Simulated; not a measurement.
# Co3C: one candidate structure, part 3 of 3

Where does Co3C go from the start given, structure listed in a database for this formula (Pnma, No. 62)?

DFT PBE, scalar-relativistic, plane waves, PAW.

### Step 4. Variant: mp_grid.grid [10, 8, 10]

The input, input.yaml:

```yaml
crystal:
  lattice:
    - [4.9260941562, 0.0, 0.0]
    - [0.0, 6.704492178, 0.0]
    - [0.0, 0.0, 4.4302204067]
  atoms:
    - { symbol: Co, position: [0.8195168105, 0.9297223586, 0.6710271469], spin: 1.21 }
    - { symbol: Co, position: [0.6804831895, 0.0702776414, 0.1710271469], spin: 1.21 }
    - { symbol: Co, position: [0.3195168105, 0.5702776414, 0.8289728531], spin: 1.21 }
    - { symbol: Co, position: [0.1804831895, 0.4297223586, 0.3289728531], spin: 1.21 }
    - { symbol: Co, position: [0.0394332366, 0.25, 0.8419039321], spin: 1.09 }
    - { symbol: Co, position: [0.4605667634, 0.75, 0.3419039321], spin: 1.09 }
    - { symbol: Co, position: [0.5394332366, 0.25, 0.6580960679], spin: 1.09 }
    - { symbol: Co, position: [0.9605667634, 0.75, 0.1580960679], spin: 1.09 }
    - { symbol: Co, position: [0.8195168105, 0.5702776414, 0.6710271469], spin: 1.21 }
    - { symbol: Co, position: [0.6804831895, 0.4297223586, 0.1710271469], spin: 1.21 }
    - { symbol: Co, position: [0.3195168105, 0.9297223586, 0.8289728531], spin: 1.21 }
    - { symbol: Co, position: [0.1804831895, 0.0702776414, 0.3289728531], spin: 1.21 }
    - { symbol: C, position: [0.118615384, 0.75, 0.5545831917] }
    - { symbol: C, position: [0.381384616, 0.25, 0.0545831917] }
    - { symbol: C, position: [0.618615384, 0.75, 0.9454168083] }
    - { symbol: C, position: [0.881384616, 0.25, 0.4454168083] }
basis:
  ecutwfc: 420
kpoints:
  mp_grid: { grid: [10, 8, 10] }
hamiltonian:
  xc: pbe
scf:
  occupations: { method: gaussian, width: 0.1 }
output:
  forces: true
  eigenvalues: true
  stress: true
magnetization:
  spin_polarized: true
```

Command:

```bash
dft run input.yaml --threads 4 --pin off --max-ram 8192MiB --backend cpu --events-out ev --progress --plain --runs-dir out
```

Standard output:

```text
Warning: RAYON_NUM_THREADS=4 ignored (pool sized by the plan → 4); use --threads N
Engine: dft, aarch64-unknown-linux-gnu
Pseudopotentials: kind: paw
Pseudopotential: Co, paw, valence charge 17, recommended cutoff 420 eV (normal), Co.paw
Pseudopotential: C, paw, valence charge 4, recommended cutoff 420 eV (normal), C.paw
Functional definition: PBE
  parameter kappa = 0.804
  parameter beta = 0.06672455060314922
  exchange = pbe_x(kappa = kappa, mu = beta*pi^2/3)
  correlation = pbe_c(beta = beta)
Crystal: 16 atoms, lattice volume = 146.317 Å³
Basis set: ecut = 420 eV, 2865 PW (Γ), exchange–correlation on 72×90×60 points (8 copies of the dense FFT grid, shifted against one another)
Bands: 141, of which v1, the nominal top of the filled ones, is band 110 counted from 1 (109 counted from 0)
Symmetry: 8 space group operations
Space group: Pnma (ITA 62), of the structure as read, at distance tolerance 5.3e-5 Å
Magnetic group: BNS 62.441 (UNI 539), of the structure as read, at distance tolerance 5.3e-5 Å
k-points: 180 of 800
Non-local potential: Co, projectors of the file, l = 0: 3, l = 1: 2, l = 2: 3, l = 3: 1
Non-local potential: C, projectors of the file, l = 0: 2, l = 1: 2, l = 2: 1
PAW form: soft (Blöchl's): semilocal exchange-correlation on the pseudo side does not see the compensation charge
PAW one-centre angular grid: Co, 590 points (default); XC on 64 Gauss nodes
PAW one-centre angular grid: C, 110 points (default); XC on 64 Gauss nodes
Initial density: superposition of atomic densities (chi_scale 0.1, normalization cell, long waves kept (reshape's long-wave potential 0.00 eV rms))
Starting moments: Σ|m| = 14.04 μB on 12 of 16 sites
Initial wavefunctions: pseudopotential atomic-orbital guess
Functional: x = pbe(κ = 0.804, μ = 0.2195149727645171), c = pbe(β = 0.06672455060314922)
SCF iter   1: F=—  HF=-62504.917025 eV  |F-HF|=—  |Δ(HF+E_count)|=         —  Δρ=9.17e-2 (↑3.33e-2 ↓9.17e-2)  dr2=1.31e1  dr2_m=2.73e0  M=15.180 μB ∫|m|=15.953 μB  β_m=0.30  ethr=3.10e-3  ⟨swp⟩=4.6  Hψ=147945  notcnv=0  defer=3037
Mixer restart at iter 1: flushing history
preconditioner: auto → Kerker (q_TF=auto, 2.920 Å⁻¹)  [metal: Δε(μ)=0.000 eV  Ē_g=7.829 eV  σ=0.100 eV  W_gap=0.00  n_scr=58 (ndim 8)  ℏωp=34.2 eV  f_vac=0.000  D(μ)=18.57/eV (n_scr^D=270)]
spin=Collinear: Kerker preconditioning applied to the charge; magnetization (m = ρ↑ − ρ↓) channel mixes plain (no charge-response kernel on spin).
SCF iter   2: F=—  HF=-62503.009477 eV  |F-HF|=—  |Δ(HF+E_count)|=    1.91e0  Δρ=3.35e-2 (↑3.12e-2 ↓3.35e-2)  dr2=1.21e0  dr2_m=1.13e0  M=14.659 μB ∫|m|=15.641 μB  β_m=0.38  ethr=3.10e-3  ⟨swp⟩=2.5  Hψ=73290  notcnv=0  defer=6486
SCF iter   3: F=—  HF=-62509.784018 eV  |F-HF|=—  |Δ(HF+E_count)|=    6.77e0  Δρ=1.84e-2 (↑1.84e-2 ↓8.96e-3)  dr2=4.02e-1  dr2_m=1.02e-1  M=13.812 μB ∫|m|=15.014 μB  β_m=0.52  ethr=5.51e-4  ⟨swp⟩=2.5  Hψ=75936  notcnv=0  defer=6486
SCF iter   4: F=—  HF=-62513.968961 eV  |F-HF|=—  |Δ(HF+E_count)|=    4.18e0  Δρ=1.74e-2 (↑1.19e-2 ↓1.74e-2)  dr2=7.93e-1  dr2_m=3.23e-2  M=13.115 μB ∫|m|=14.447 μB  β_m=0.76  ethr=1.83e-4  ⟨swp⟩=2.0  Hψ=72962  notcnv=0  defer=6486
SCF iter   5: F=—  HF=-62515.517199 eV  |F-HF|=—  |Δ(HF+E_count)|=    1.55e0  Δρ=4.94e-3 (↑3.66e-3 ↓4.94e-3)  dr2=5.70e-2  dr2_m=4.00e-3  M=12.528 μB ∫|m|=13.902 μB  β_m=0.76  ethr=1.83e-4  ⟨swp⟩=2.1  Hψ=100078  notcnv=0  defer=6508
SCF iter   6: F=—  HF=-62515.547634 eV  |F-HF|=—  |Δ(HF+E_count)|=   3.04e-2  Δρ=3.59e-3 (↑3.59e-3 ↓3.53e-3)  dr2=3.63e-2  dr2_m=4.99e-4  M=12.460 μB ∫|m|=13.839 μB  β_m=0.66  ethr=2.59e-5  ⟨swp⟩=2.6  Hψ=95081  notcnv=0  defer=6584
SCF iter   7: F=—  HF=-62515.543922 eV  |F-HF|=—  |Δ(HF+E_count)|=   3.71e-3  Δρ=1.33e-3 (↑1.33e-3 ↓1.20e-3)  dr2=3.92e-3  dr2_m=4.17e-4  M=12.443 μB ∫|m|=13.827 μB  β_m=0.83  ethr=1.65e-5  ⟨swp⟩=2.5  Hψ=64724  notcnv=0  defer=6584
SCF iter   8: F=—  HF=-62515.543872 eV  |F-HF|=—  |Δ(HF+E_count)|=   5.00e-5  Δρ=4.85e-4 (↑3.00e-4 ↓4.85e-4)  dr2=4.15e-4  dr2_m=8.19e-5  M=12.426 μB ∫|m|=13.810 μB  β_m=0.91  ethr=1.78e-6  ⟨swp⟩=2.7  Hψ=85820  notcnv=0  defer=6579
SCF iter   9: F=—  HF=-62515.543855 eV  |F-HF|=—  |Δ(HF+E_count)|=   1.69e-5  Δρ=5.32e-5 (↑5.32e-5 ↓2.66e-5)  dr2=3.73e-6  dr2_m=1.11e-6  M=12.419 μB ∫|m|=13.802 μB  β_m=0.95  ethr=1.89e-7  ⟨swp⟩=2.0  Hψ=65747  notcnv=0  defer=6563
SCF iter  10: F=—  HF=-62515.543856 eV  |F-HF|=—  |Δ(HF+E_count)|=   6.91e-7  Δρ=3.91e-5 (↑1.95e-5 ↓3.91e-5)  dr2=3.85e-6  dr2_m=2.22e-7  M=12.418 μB ∫|m|=13.801 μB  β_m=0.98  ethr=1.69e-9  ⟨swp⟩=2.0  Hψ=81626  notcnv=0  defer=6556
SCF iter  11: F=—  HF=-62515.543856 eV  |F-HF|=—  |Δ(HF+E_count)|=   3.05e-7  Δρ=1.91e-5 (↑1.15e-5 ↓1.91e-5)  dr2=6.97e-7  dr2_m=5.22e-8  M=12.418 μB ∫|m|=13.801 μB  β_m=0.87  ethr=1.69e-9  ⟨swp⟩=2.0  Hψ=66511  notcnv=0  defer=6564
SCF iter  12: F=—  HF=-62515.543856 eV  |F-HF|=—  |Δ(HF+E_count)|=   3.62e-8  Δρ=1.33e-5 (↑3.82e-6 ↓1.33e-5)  dr2=2.87e-7  dr2_m=3.33e-8  M=12.418 μB ∫|m|=13.800 μB  β_m=0.93  ethr=3.17e-10  ⟨swp⟩=2.0  Hψ=67942  notcnv=0  defer=6564
SCF iter  13: F=—  HF=-62515.543856 eV  |F-HF|=—  |Δ(HF+E_count)|=   1.98e-8  Δρ=9.59e-6 (↑4.59e-6 ↓9.59e-6)  dr2=1.96e-7  dr2_m=1.13e-8  M=12.418 μB ∫|m|=13.800 μB  β_m=0.88  ethr=1.30e-10  ⟨swp⟩=2.1  Hψ=62540  notcnv=0  defer=6564
SCF iter  14: F=—  HF=-62515.543856 eV  |F-HF|=—  |Δ(HF+E_count)|=   1.58e-8  Δρ=4.31e-7 (↑3.40e-7 ↓4.31e-7)  dr2=9.35e-10  dr2_m=3.28e-11  M=12.418 μB ∫|m|=13.800 μB  β_m=0.92  ethr=8.91e-11  ⟨swp⟩=2.0  Hψ=63137  notcnv=0  defer=6560
SCF iter  15: F=-62515.543856 eV  HF=-62515.543856 eV  |F-HF|=3.71e-10  |Δ(HF+E_count)|=  5.82e-11  Δρ=3.62e-7 (↑1.61e-7 ↓3.62e-7)  dr2=4.39e-10  dr2_m=2.40e-11  M=12.418 μB ∫|m|=13.800 μB  ethr=1.00e-12  ⟨swp⟩=6.6  Hψ=171693  notcnv=0
SCF 1 converged in 15 iterations: F = -62515.543856 eV  dr2 = 4.39e-10
SCF converged after 15 iterations
Magnetization: 12.4180 μB (116.2090 up, 103.7910 down)
Absolute magnetization: 13.8017 μB (∫|ρ↑−ρ↓|, with the PAW one-centre terms)
Spin contamination: 0.1448 ħ² per cell (⟨S²⟩ above its minimum at these occupations)
Per-site moments (μB) at R_I (Å): [(1.0818722121119961, 0.8134614383375205), (1.0818722121119948, 0.8134614383375204), (1.0818722121119966, 0.8134614383375205), (1.081872212111996, 0.8134614383375207), (0.9804901800343403, 0.7925520294813457), (0.9804901800343406, 0.7925520294813456), (0.9804901800343402, 0.7925520294813458), (0.9804901800343407, 0.7925520294813457), (1.0818722121119957, 0.8134614383375206), (1.081872212111996, 0.8134614383375204), (1.081872212111995, 0.8134614383375204), (1.0818722121119964, 0.8134614383375207), (-0.055972050054037104, 0.7925520294813457), (-0.05597205005403721, 0.7925520294813458), (-0.055972050054037055, 0.7925520294813456), (-0.05597205005403717, 0.7925520294813457)]
Free energy (F): -62515.543856 eV
Harris-Foulkes:  -62515.543856 eV  (|F-HF|=3.71e-10)
Internal energy: -62515.453269 eV  (E = F + TS)
E sigma→0 (E₀):  -62515.498562 eV
Entropy (-TS):   -0.090586 eV (-5.662 meV/atom)
Fermi energy:    19.100696 eV
--- Per-component energies (eV) ---
  E_band       = -2731.614725
  E_kinetic    = 5803.464079
  E_local      = -34720.454095  (includes V_loc(G=0)·N_el)
  E_nonlocal   = 5568.969039
  E_hartree    = 14606.896554
  E_xc         = -2104.135352
  E_vxc        = -2706.505269  (∫ρ·V_xc dr)
  E_paw        = -18579.206926  (= ΣΔE_a)
  E_vpaw       = -5890.880300  (= ΣTr[D̂ρ^β])
  E_aug_tail   = 0.000820  (compensation charges beyond the density's cutoff)
  E_ewald      = -33090.987389
  E_smearing   = -0.090586  (= −TS)
  E_closure    = 0.000000  (closes the sum)
  Σ components = -62515.543856   (vs F -62515.543856, Δ=0.00e0)
--- Forces (eV/Å), atoms counted from 1 ---
  atom   1  Co    -0.00072978    -0.00022056    -0.00140271
  atom   2  Co     0.00072978     0.00022056    -0.00140271
  atom   3  Co    -0.00072978     0.00022056     0.00140271
  atom   4  Co     0.00072978    -0.00022056     0.00140271
  atom   5  Co     0.00035871    -0.00000000    -0.00068838
  atom   6  Co    -0.00035871    -0.00000000    -0.00068838
  atom   7  Co     0.00035871     0.00000000     0.00068838
  atom   8  Co    -0.00035871     0.00000000     0.00068838
  atom   9  Co    -0.00072978     0.00022056    -0.00140271
  atom  10  Co     0.00072978    -0.00022056    -0.00140271
  atom  11  Co    -0.00072978    -0.00022056     0.00140271
  atom  12  Co     0.00072978     0.00022056     0.00140271
  atom  13  C     -0.00020069     0.00000000     0.00050696
  atom  14  C      0.00020069     0.00000000     0.00050696
  atom  15  C     -0.00020069     0.00000000    -0.00050696
  atom  16  C      0.00020069     0.00000000    -0.00050696
  max |Σ_I F_I| component: 1.52e-18 eV/Å
--- Stress (GPa, compression-positive) ---
       -0.047315       0.000000       0.000000
        0.000000      -0.043323       0.000000
        0.000000       0.000000      -0.065341
  P = ⅓ Tr σ = -0.0520 GPa (-0.520 kbar)
--- Band table (eV; the first three rows and the last of 360) ---
  k-point 0 ↑: bands = ["-76.8150", "-76.7975", "-76.7912", "-76.7872", "-76.7823", "-76.7768", "-76.7727", "-76.7680", "-76.6701", "-76.6672", "-76.6591", "-76.6591", "-40.2261", "-40.2101", "-40.2056", "-40.1971", "-40.1573", "-40.1559", "-40.1328", "-40.1244", "-40.1173", "-40.1105", "-40.1068", "-40.1021", "-40.0872", "-40.0765", "-40.0641", "-40.0570", "-40.0286", "-40.0269", "-40.0242", "-40.0205", "-39.9920", "-39.9891", "-39.9848", "-39.9702", "-39.9674", "-39.9638", "-39.9570", "-39.9565", "-39.9296", "-39.9135", "-39.9058", "-39.8913", "-39.8816", "-39.8745", "-39.8624", "-39.8589", "4.9994", "6.1663", "7.2876", "7.4253", "10.9791", "11.7664", "12.0705", "12.3752", "13.0917", "13.1777", "13.2711", "13.4662", "13.5807", "13.6845", "13.8068", "14.0283", "14.1007", "14.8899", "14.9220", "15.0706", "15.1056", "15.1343", "15.1765", "15.3861", "15.4009", "15.5117", "15.5731", "16.0415", "16.0450", "16.0607", "16.0836", "16.1453", "16.1833", "16.3105", "16.3727", "16.4296", "16.4345", "16.5260", "16.6048", "16.6069", "16.6390", "16.7672", "16.8487", "16.9113", "17.1208", "17.1807", "17.2336", "17.2445", "17.2487", "17.2807", "17.3461", "17.5650", "17.5706", "17.5843", "17.6929", "17.7914", "17.8491", "18.1610", "18.1869", "18.2263", "18.2466", "18.3362", "18.3720", "18.4255", "18.5402", "18.6050", "18.6811", "19.2926", "19.2988", "19.5535", "20.1126", "20.5274", "20.6745", "21.1760", "21.3234", "21.6039", "21.7474", "22.5893", "22.6282", "22.9065", "23.7541", "23.8176", "24.1472", "26.0901", "26.8038", "27.2005", "27.4373", "28.6442", "28.7120", "28.8293", "28.9042", "28.9497", "28.9744"]
  k-point 1 ↑: bands = ["-76.8144", "-76.7970", "-76.7908", "-76.7880", "-76.7822", "-76.7765", "-76.7736", "-76.7679", "-76.6701", "-76.6673", "-76.6591", "-76.6590", "-40.2245", "-40.2141", "-40.2038", "-40.2003", "-40.1594", "-40.1546", "-40.1349", "-40.1262", "-40.1122", "-40.1078", "-40.1041", "-40.1027", "-40.0908", "-40.0711", "-40.0635", "-40.0523", "-40.0332", "-40.0286", "-40.0198", "-40.0181", "-39.9930", "-39.9925", "-39.9803", "-39.9707", "-39.9677", "-39.9673", "-39.9603", "-39.9564", "-39.9292", "-39.9119", "-39.9065", "-39.8915", "-39.8823", "-39.8775", "-39.8619", "-39.8588", "5.0543", "6.1964", "7.2700", "7.3732", "11.0179", "11.8048", "11.9784", "12.4464", "13.1334", "13.1742", "13.2386", "13.2431", "13.6788", "13.7411", "13.7697", "13.8220", "14.2096", "14.8467", "14.9157", "15.0963", "15.1792", "15.2023", "15.2543", "15.3151", "15.4628", "15.5096", "15.5732", "15.9515", "15.9536", "15.9783", "16.0653", "16.0851", "16.1826", "16.3509", "16.3839", "16.4426", "16.4427", "16.5634", "16.6447", "16.6533", "16.6918", "16.8142", "16.8448", "16.8504", "17.1055", "17.1495", "17.2180", "17.2348", "17.2914", "17.3284", "17.3352", "17.4666", "17.5439", "17.6326", "17.7231", "17.7999", "17.9035", "18.1574", "18.2174", "18.2416", "18.2920", "18.3237", "18.3729", "18.4059", "18.5375", "18.6071", "18.6261", "18.9257", "19.1362", "20.1480", "20.2766", "20.5022", "20.5733", "21.1440", "21.3481", "21.3534", "21.9302", "21.9477", "22.4847", "23.1446", "23.9530", "24.0284", "24.4980", "26.0997", "26.6964", "27.2705", "27.4995", "28.1052", "28.4805", "28.5827", "28.8985", "29.0899", "29.2935"]
  k-point 2 ↑: bands = ["-76.8124", "-76.7955", "-76.7903", "-76.7900", "-76.7824", "-76.7758", "-76.7757", "-76.7680", "-76.6701", "-76.6677", "-76.6591", "-76.6590", "-40.2203", "-40.2202", "-40.2076", "-40.2033", "-40.1627", "-40.1516", "-40.1385", "-40.1314", "-40.1094", "-40.1007", "-40.1005", "-40.0988", "-40.0900", "-40.0618", "-40.0579", "-40.0425", "-40.0400", "-40.0284", "-40.0173", "-40.0120", "-39.9969", "-39.9940", "-39.9755", "-39.9750", "-39.9723", "-39.9695", "-39.9673", "-39.9593", "-39.9280", "-39.9086", "-39.9080", "-39.8920", "-39.8845", "-39.8842", "-39.8612", "-39.8586", "5.2150", "6.2811", "7.2157", "7.2180", "11.1325", "11.8751", "11.9169", "12.4797", "12.9206", "12.9991", "13.2538", "13.2841", "13.5426", "13.6507", "13.7201", "13.8888", "14.3262", "14.7871", "14.9096", "15.1597", "15.2250", "15.3358", "15.3553", "15.4044", "15.4717", "15.5089", "15.5765", "15.7757", "15.7969", "15.8780", "15.9385", "15.9835", "16.1100", "16.3307", "16.4741", "16.4995", "16.5320", "16.6043", "16.6331", "16.6700", "16.8062", "16.8375", "16.8728", "16.8845", "17.0378", "17.1526", "17.1990", "17.2128", "17.3309", "17.3755", "17.3806", "17.3890", "17.5802", "17.6159", "17.7405", "17.8108", "17.9919", "18.0934", "18.2452", "18.2620", "18.3420", "18.3431", "18.3732", "18.3909", "18.4297", "18.5993", "18.6001", "18.8773", "18.9095", "20.1082", "20.4286", "20.5173", "20.6416", "21.0435", "21.1070", "21.2778", "21.4379", "22.1557", "22.6107", "23.5417", "23.6897", "24.2638", "25.5383", "26.1175", "26.4217", "27.4071", "27.6531", "27.7041", "27.7980", "28.0551", "29.0602", "29.3796", "29.7219"]
  k-point 179 ↓: bands = ["-75.4424", "-75.4424", "-75.4424", "-75.4424", "-75.4352", "-75.4352", "-75.4352", "-75.4352", "-75.4187", "-75.4187", "-75.4187", "-75.4187", "-39.0284", "-39.0284", "-39.0284", "-39.0284", "-38.9189", "-38.9189", "-38.9189", "-38.9189", "-38.8766", "-38.8766", "-38.8766", "-38.8766", "-38.8215", "-38.8215", "-38.8215", "-38.8215", "-38.7596", "-38.7596", "-38.7596", "-38.7596", "-38.6651", "-38.6651", "-38.6651", "-38.6651", "-38.5994", "-38.5994", "-38.5994", "-38.5994", "-38.5624", "-38.5624", "-38.5624", "-38.5624", "-38.5242", "-38.5242", "-38.5242", "-38.5242", "6.5848", "6.5848", "6.5848", "6.5848", "11.5630", "11.5630", "11.5630", "11.5630", "13.1908", "13.1908", "13.1908", "13.1908", "14.3831", "14.3831", "14.3831", "14.3831", "15.5257", "15.5257", "15.5257", "15.5257", "15.7559", "15.7559", "15.7559", "15.7559", "16.3782", "16.3782", "16.3782", "16.3782", "16.7049", "16.7049", "16.7049", "16.7049", "17.0985", "17.0985", "17.0985", "17.0985", "17.4832", "17.4832", "17.4832", "17.4832", "17.7092", "17.7092", "17.7092", "17.7092", "18.6163", "18.6163", "18.6163", "18.6163", "18.8408", "18.8408", "18.8408", "18.8408", "18.9839", "18.9839", "18.9839", "18.9839", "19.2433", "19.2433", "19.2433", "19.2433", "19.4869", "19.4869", "19.4869", "19.4869", "19.6767", "19.6767", "19.6767", "19.6767", "20.6022", "20.6022", "20.6022", "20.6022", "21.7945", "21.7945", "21.7945", "21.7945", "23.2004", "23.2004", "23.2004", "23.2004", "25.3662", "25.3662", "25.3662", "25.3662", "27.9243", "27.9243", "27.9243", "27.9243", "29.2574", "29.2574", "29.2574", "29.2574", "31.3027"]
```

It took 5.4 min on 4 threads of Arm Neoverse V1, shared host; peak memory 4.8 GiB.

```csv
run,ending,energy change,pressure (GPa),gap (eV),abs. moment (μB),force (eV/Å),cycles,time
step 3,converged,0,0.0,0.00,13.86,0.00,-,13 min
variant,converged,0.0 meV/atom,-0.1,0.00,13.80,0.00,15,5.4 min
```

Changing the k-point mesh moves the energy by 0.0 meV/atom, and the absolute moment goes from 13.86 to 13.80 μB. The energy is not variational in the mesh, so the sign tells nothing.

### Step 5. Results

What follows sums up all 3 parts. Changes of volume or cell count from the first structure of part 1.

Formation energies count from the elements, computed with the same settings in runs not shown here.

| quantity | value |
| --- | --- |
| cell | a = 4.926 Å, b = 6.704 Å, c = 4.430 Å, α = 90.00°, β = 90.00°, γ = 90.00° |
| space group | Pnma (No. 62) |
| volume | 9.14 Å³/atom |
| gap on the mesh | none (metal) |
| formation energy from the elements | +0.131 eV/atom |
| largest moment | 1.09 μB |

The space group stayed Pnma, and from the first guess the volume went from 9.17 to 9.14 Å³/atom. The formation energy of +0.13 eV/atom is positive, so the elements lie lower than this structure; another structure of the compound can lie lower.
